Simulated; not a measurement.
# ZnBrF: one molecule under many settings

Aim: run ZnBrF under a spread of inputs, and see what each costs and gives.

Method: the settings change from run to run; program: unnamed code, Gaussian basis.

### 1 The molecule

The geometry comes from an earlier relaxation with PBE0-D4 in a triple-zeta def2 set; it is a stationary point.

SMILES `[F][Zn][Br]`, 3 atoms, charge 0, spin multiplicity 1.

Atoms are counted from 1 here; the program's logs count them from 0.

Bond lengths: F1–Zn2 1.742 Å, Zn2–Br3 2.210 Å. Angles: F1–Zn2–Br3 180.0°.

### 2 wB97/6-31G

Options: multiplicity 3, finite nuclei, a point charge of -1.00 e beside it, relativity set to scalar, the search for lower states set to full.

in.yaml reads:

```yaml
crystal:
  periodic: [false, false, false]
  atoms:
    - {symbol: F, position_ang: [-1.537561, 0.802315, -0.760513]}
    - {symbol: Zn, position_ang: [-0.129629, 0.046071, -0.066538]}
    - {symbol: Br, position_ang: [1.656289, -0.913186, 0.813752]}
basis:
  gaussian: {orbitals: 6-31G, nuclear_model: gaussian, point_charges: [{charge: -1.00, position_ang: [5.885, 0.734, -0.981]}]}
magnetization: {spin_polarized: true, initial_magnetization: 2}
hamiltonian: {xc: {name: wB97}, pseudopotentials: {relativity: scalar}}
scf: {lower_state_search: full}
```

Started as:

```console
$ dft run in.yaml --threads 4 --pin off --events-out ev --progress --plain --max-ram 10444MiB
```

Standard output:

```text
Functional definition: wB97
  name "wB97"
  cite "Chai & Head-Gordon, J. Chem. Phys. 128, 084106 (2008) doi:10.1063/1.2834918"
  cite "Becke, J. Chem. Phys. 107, 8554 (1997) doi:10.1063/1.475007"
  parameter omega = 0.4/bohr
  parameter cx1 = 1.13116
  parameter cx2 = -2.74915
  parameter cx3 = 12.0900
  parameter cx4 = -5.71642
  parameter css1 = -2.55352
  parameter css2 = 11.8926
  parameter css3 = -26.9452
  parameter css4 = 17.0927
  parameter cos1 = 3.99051
  parameter cos2 = -17.0066
  parameter cos3 = 1.07292
  parameter cos4 = 8.88211
  # The coefficients of nought are those of the uniform gas.
  exchange = spin_sum(e_x_unif_sr(omega)*poly(b97_u_x, 1, cx1, cx2, cx3, cx4)) + exact_x_lr(omega)
  correlation = spin_sum(e_c_pw_same_spin*poly(b97_u_same, 1, css1, css2, css3, css4))
      + integral(e_c_pw_opposite_spin*poly(b97_u_opposite, 1, cos1, cos2, cos3, cos4))
801 factors; their error is unknown
161 factors; integrals over basis functions are off by at most 2.2e-4 eV
mean field evaluation 1: about -122208.2219 eV, gradient 3.2e1 eV
mean field evaluation 2: about -122188.9995 eV, gradient 7.7e1 eV
mean field evaluation 4: about -122212.0827 eV, gradient 5.4e0 eV
mean field evaluation 8: about -122212.1760 eV, gradient 1.7e-1 eV
mean field evaluation 16: about -122212.1539 eV, gradient 4.5e-3 eV
mean field evaluation 32: about -122212.1539 eV, gradient 8.7e-5 eV
mean field evaluation 64: about -122212.0728 eV, gradient 3.1e0 eV
mean field evaluation 96: about -122211.6842 eV, gradient 3.6e0 eV
mean field evaluation 128: about -122212.1539 eV, gradient 8.6e-4 eV
mean field evaluation 160: about -122212.0643 eV, gradient 5.4e-3 eV
mean field -122212.15390467 eV, -4491.2138176233 hartree, gradient 2.6e-6 eV, S^2 2.005435; 8 other end points of the search recorded, 0 dependent functions left out
reference -122212.15389892 eV, -4491.2138174123 hartree; 38, 36 occupied and 29, 31 virtual orbitals, 801 factors
Total energy: -122212.15389892 eV, -4491.2138174123 hartree
Relativity: scalar
```

Run time: 16 s. Hardware: 4 threads of Arm Neoverse V1, shared host; peak memory 0.32 GiB.

⟨S²⟩ 2.005.

### 3 B3LYP5/STO-3G

in.yaml reads:

```yaml
crystal:
  periodic: [false, false, false]
  atoms:
    - {symbol: F, position_ang: [-1.537561, 0.802315, -0.760513]}
    - {symbol: Zn, position_ang: [-0.129629, 0.046071, -0.066538]}
    - {symbol: Br, position_ang: [1.656289, -0.913186, 0.813752]}
basis:
  gaussian: {orbitals: STO-3G}
hamiltonian: {xc: {name: B3LYP5}}
output: {forces: true}
```

Launched as before.

Standard output:

```text
Functional definition: B3LYP5
  name "B3LYP5"
  cite "Stephens, Devlin, Chabalowski & Frisch, J. Phys. Chem. 98, 11623 (1994) doi:10.1021/j100096a001"
  cite "Becke, Phys. Rev. A 38, 3098 (1988) doi:10.1103/PhysRevA.38.3098"
  cite "Lee, Yang & Parr, Phys. Rev. B 37, 785 (1988) doi:10.1103/PhysRevB.37.785"
  cite "Vosko, Wilk & Nusair, Can. J. Phys. 58, 1200 (1980) doi:10.1139/p80-159"
  parameter a0 = 0.2
  parameter ax = 0.72
  parameter ac = 0.81
  exchange = (1 - a0 - ax)*slater_x + ax*b88_x + a0*exact_x
  correlation = (1 - ac)*vwn5_c + ac*lyp_c
410 factors; integrals over basis functions are off by at most 3.4e-4 eV
mean field evaluation 1: about -119383.5852 eV, gradient 6.2e1 eV
mean field evaluation 2: about -119470.1522 eV, gradient 1.3e2 eV
mean field evaluation 4: about -119669.5159 eV, gradient 1.5e2 eV
mean field evaluation 8: about -119669.5977 eV, gradient 1.5e2 eV
mean field evaluation 16: about -119804.0176 eV, gradient 1.5e1 eV
mean field evaluation 32: about -119804.7725 eV, gradient 5.6e-1 eV
mean field evaluation 64: about -119804.7723 eV, gradient 1.1e-3 eV
mean field evaluation 96: about -119804.7723 eV, gradient 1.1e-3 eV
mean field evaluation 128: about -119804.7723 eV, gradient 1.1e-3 eV
mean field evaluation 160: about -119804.7723 eV, gradient 7.4e-5 eV
mean field evaluation 192: about -119804.7724 eV, gradient 7.0e-2 eV
mean field evaluation 224: about -119803.2755 eV, gradient 1.1e1 eV
mean field -119804.77230726 eV, -4402.7441757005 hartree, gradient 1.1e-10 eV, S^2 0.000000; 6 other end points of the search recorded, 0 dependent functions left out
the calculation of the forces begins
reference -119804.77244438 eV, -4402.7441807396 hartree; 37, 37 occupied and 4, 4 virtual orbitals, 410 factors
Total energy: -119804.77244438 eV, -4402.7441807396 hartree
Atom 0 at    -1.537561     0.802315    -0.760513 Å, force     4.941586    -2.654289     2.435724 eV/Å
Atom 1 at    -0.129629     0.046071    -0.066538 Å, force    -3.853683     2.069959    -1.899488 eV/Å
Atom 2 at     1.656289    -0.913186     0.813752 Å, force    -1.087903     0.584330    -0.536236 eV/Å
Dipole moment:    -0.237374     0.127501    -0.117003 e Å
```

Wall time 17 s (4 threads of Arm Neoverse V1, shared host); peak memory 0.32 GiB.

Largest force 6.115 eV/Å, dipole 1.41 D.

### 4 wB97/cc-pVTZ

This run has charge +1, multiplicity 2, restricted open-shell orbitals, the search for lower states set to full.

in.yaml, as its differences from that of step 3:

```diff
@@ -7,4 +7,7 @@
 basis:
-  gaussian: {orbitals: STO-3G}
-hamiltonian: {xc: {name: B3LYP5}}
+  gaussian: {orbitals: cc-pVTZ}
+total_charge: 1
+magnetization: {spin_polarized: false, initial_magnetization: 1}
+hamiltonian: {xc: {name: wB97}}
+scf: {lower_state_search: full}
 output: {forces: true}
```

The command is unchanged.

Standard output:

```text
Functional definition: wB97
  name "wB97"
  cite "Chai & Head-Gordon, J. Chem. Phys. 128, 084106 (2008) doi:10.1063/1.2834918"
  cite "Becke, J. Chem. Phys. 107, 8554 (1997) doi:10.1063/1.475007"
  parameter omega = 0.4/bohr
  parameter cx1 = 1.13116
  parameter cx2 = -2.74915
  parameter cx3 = 12.0900
  parameter cx4 = -5.71642
  parameter css1 = -2.55352
  parameter css2 = 11.8926
  parameter css3 = -26.9452
  parameter css4 = 17.0927
  parameter cos1 = 3.99051
  parameter cos2 = -17.0066
  parameter cos3 = 1.07292
  parameter cos4 = 8.88211
  # The coefficients of nought are those of the uniform gas.
  exchange = spin_sum(e_x_unif_sr(omega)*poly(b97_u_x, 1, cx1, cx2, cx3, cx4)) + exact_x_lr(omega)
  correlation = spin_sum(e_c_pw_same_spin*poly(b97_u_same, 1, css1, css2, css3, css4))
      + integral(e_c_pw_opposite_spin*poly(b97_u_opposite, 1, cos1, cos2, cos3, cos4))
1030 factors; their error is unknown
190 factors; integrals over basis functions are off by at most 3.4e-4 eV
mean field evaluation 1: about -121174.6694 eV, gradient 8.7e1 eV
mean field evaluation 2: about -121102.7266 eV, gradient 2.1e2 eV
mean field evaluation 4: about -121184.1491 eV, gradient 2.8e1 eV
mean field evaluation 8: about -121185.3726 eV, gradient 2.2e-1 eV
mean field evaluation 16: about -121185.3427 eV, gradient 9.1e-4 eV
mean field evaluation 32: about -121185.3427 eV, gradient 1.1e-6 eV
mean field evaluation 64: about -121185.1575 eV, gradient 9.3e0 eV
mean field evaluation 96: about -121185.3712 eV, gradient 3.8e-2 eV
mean field evaluation 128: about -121143.4952 eV, gradient 6.2e1 eV
mean field evaluation 160: about -120983.7243 eV, gradient 3.7e2 eV
mean field evaluation 192: about -121185.3697 eV, gradient 1.1e0 eV
mean field evaluation 224: about -121185.3427 eV, gradient 2.5e-3 eV
mean field evaluation 256: about -121156.5087 eV, gradient 1.2e2 eV
mean field evaluation 288: about -121185.3427 eV, gradient 1.5e-1 eV
mean field -121185.34273038 eV, -4453.4792029658 hartree, gradient 7.9e-6 eV, S^2 0.750000; 10 other end points of the search recorded, 0 dependent functions left out
the calculation of the forces begins
reference -121185.34271825 eV, -4453.4792025200 hartree; 37, 36 occupied and 104, 105 virtual orbitals, 1030 factors
Total energy: -121185.34271825 eV, -4453.4792025200 hartree
Atom 0 at    -1.537561     0.802315    -0.760513 Å, force     0.998883    -0.536535     0.492352 eV/Å
Atom 1 at    -0.129629     0.046071    -0.066538 Å, force    -2.133213     1.145812    -1.051469 eV/Å
Atom 2 at     1.656289    -0.913186     0.813752 Å, force     1.134329    -0.609277     0.559117 eV/Å
Dipole moment:     0.767799    -0.412409     0.378451 e Å
```

Run time: 81 s. Hardware: 4 threads of Arm Neoverse V1, shared host; peak memory 0.52 GiB.

Largest force 2.640 eV/Å.

### 5 wPBEh/cc-pVDZ

Set apart from the defaults: relativity set to none, high accuracy.

in.yaml reads:

```yaml
crystal:
  periodic: [false, false, false]
  atoms:
    - {symbol: F, position_ang: [-1.537561, 0.802315, -0.760513]}
    - {symbol: Zn, position_ang: [-0.129629, 0.046071, -0.066538]}
    - {symbol: Br, position_ang: [1.656289, -0.913186, 0.813752]}
basis:
  gaussian: {orbitals: cc-pVDZ}
hamiltonian: {xc: {name: wPBEh}, pseudopotentials: {relativity: none}}
accuracy: high
output: {forces: true}
```

Launched as before.

Standard output:

```text
Functional definition: wPBEh
  name "wPBEh"
  cite "Heyd, Scuseria & Ernzerhof, J. Chem. Phys. 118, 8207 (2003) doi:10.1063/1.1564060"
  cite "Krukau, Vydrov, Izmaylov & Scuseria, J. Chem. Phys. 125, 224106 (2006) doi:10.1063/1.2404663"
  cite "Heyd & Scuseria, J. Chem. Phys. 120, 7274 (2004) doi:10.1063/1.1668634"
  cite "Ernzerhof & Perdew, J. Chem. Phys. 109, 3313 (1998) doi:10.1063/1.476928"
  cite "Perdew, Burke & Ernzerhof, Phys. Rev. Lett. 77, 3865 (1996) doi:10.1103/PhysRevLett.77.3865"
  parent pbe
  parameter a = 0.25
  parameter omega = 0.11/bohr
  exchange = wpbe_x - a*pbe_x_sr(omega) + a*exact_x_sr(omega)
  correlation = pbe_c
1681 factors; integrals over basis functions are off by at most 4.6e-9 eV
87 factors; integrals over basis functions are off by at most 9.4e-10 eV
mean field evaluation 1: about -121164.5700 eV, gradient 4.9e1 eV
mean field evaluation 2: about -121144.0468 eV, gradient 1.3e2 eV
mean field evaluation 4: about -121168.0316 eV, gradient 8.9e0 eV
mean field evaluation 8: about -121168.2288 eV, gradient 2.1e-1 eV
mean field evaluation 16: about -121168.2289 eV, gradient 4.6e-6 eV
mean field -121168.22888692 eV, -4452.8502808190 hartree, gradient 1.1e-8 eV, S^2 0.000000; 0 other end points of the search recorded, 0 dependent functions left out
the calculation of the forces begins
reference -121168.22889057 eV, -4452.8502809532 hartree; 37, 37 occupied and 47, 47 virtual orbitals, 1681 factors
Total energy: -121168.22889057 eV, -4452.8502809532 hartree
Atom 0 at    -1.537561     0.802315    -0.760513 Å, force     0.091510    -0.049159     0.045104 eV/Å
Atom 1 at    -0.129629     0.046071    -0.066538 Å, force    -0.115856     0.062240    -0.057103 eV/Å
Atom 2 at     1.656289    -0.913186     0.813752 Å, force     0.024346    -0.013082     0.011999 eV/Å
Dipole moment:     0.109949    -0.059061     0.054193 e Å
```

Wall time 5.5 s (4 threads of Arm Neoverse V1, shared host); peak memory 0.32 GiB.

Largest force 0.143 eV/Å, dipole 0.65 D.

### 6 wB97X/def2-mTZVPP

This run has coordinates scaled by 1.25, a point charge of 2.00 e beside it.

in.yaml reads:

```yaml
crystal:
  periodic: [false, false, false]
  atoms:
    - {symbol: F, position_ang: [-1.921951, 1.002894, -0.950642]}
    - {symbol: Zn, position_ang: [-0.162037, 0.057588, -0.083172]}
    - {symbol: Br, position_ang: [2.070362, -1.141482, 1.017190]}
basis:
  gaussian: {orbitals: def2-mTZVPP, point_charges: [{charge: 2.00, position_ang: [5.215, 0.454, 0.664]}]}
hamiltonian: {xc: {name: wB97X}}
```

Same command.

Standard output:

```text
Functional definition: wB97X
  name "wB97X"
  cite "Chai & Head-Gordon, J. Chem. Phys. 128, 084106 (2008) doi:10.1063/1.2834918"
  cite "Becke, J. Chem. Phys. 107, 8554 (1997) doi:10.1063/1.475007"
  parameter omega = 0.3/bohr
  parameter cx = 0.157706
  parameter cx1 = 0.726479
  parameter cx2 = 1.04760
  parameter cx3 = -5.70635
  parameter cx4 = 13.2794
  parameter css1 = -4.33879
  parameter css2 = 18.2308
  parameter css3 = -31.7430
  parameter css4 = 17.2901
  parameter cos1 = 2.37031
  parameter cos2 = -11.3995
  parameter cos3 = 6.58405
  parameter cos4 = -3.78132
  # The coefficients of nought are those of the uniform gas.
  exchange = spin_sum(e_x_unif_sr(omega)*poly(b97_u_x, 1 - cx, cx1, cx2, cx3, cx4)) + cx*exact_x_sr(omega)
      + exact_x_lr(omega)
  correlation = spin_sum(e_c_pw_same_spin*poly(b97_u_same, 1, css1, css2, css3, css4))
      + integral(e_c_pw_opposite_spin*poly(b97_u_opposite, 1, cos1, cos2, cos3, cos4))
891 factors; integrals over basis functions are off by at most 2.4e-4 eV
176 factors; integrals over basis functions are off by at most 2.2e-5 eV
mean field evaluation 1: about -121181.7957 eV, gradient 5.0e1 eV
mean field evaluation 2: about -121169.5678 eV, gradient 1.1e2 eV
mean field evaluation 4: about -121186.4512 eV, gradient 6.3e0 eV
mean field evaluation 8: about -121186.5120 eV, gradient 1.3e-1 eV
mean field evaluation 16: about -121186.5121 eV, gradient 9.3e-5 eV
mean field -121186.51208449 eV, -4453.5221759368 hartree, gradient 1.6e-5 eV, S^2 0.000000; 0 other end points of the search recorded, 0 dependent functions left out
reference -121186.51205683 eV, -4453.5221749204 hartree; 37, 37 occupied and 56, 56 virtual orbitals, 891 factors
Total energy: -121186.51205683 eV, -4453.5221749204 hartree
```

It took 2.2 s on 4 threads of Arm Neoverse V1, shared host; peak memory 0.32 GiB.

(Part 1 of 2 ends here.)
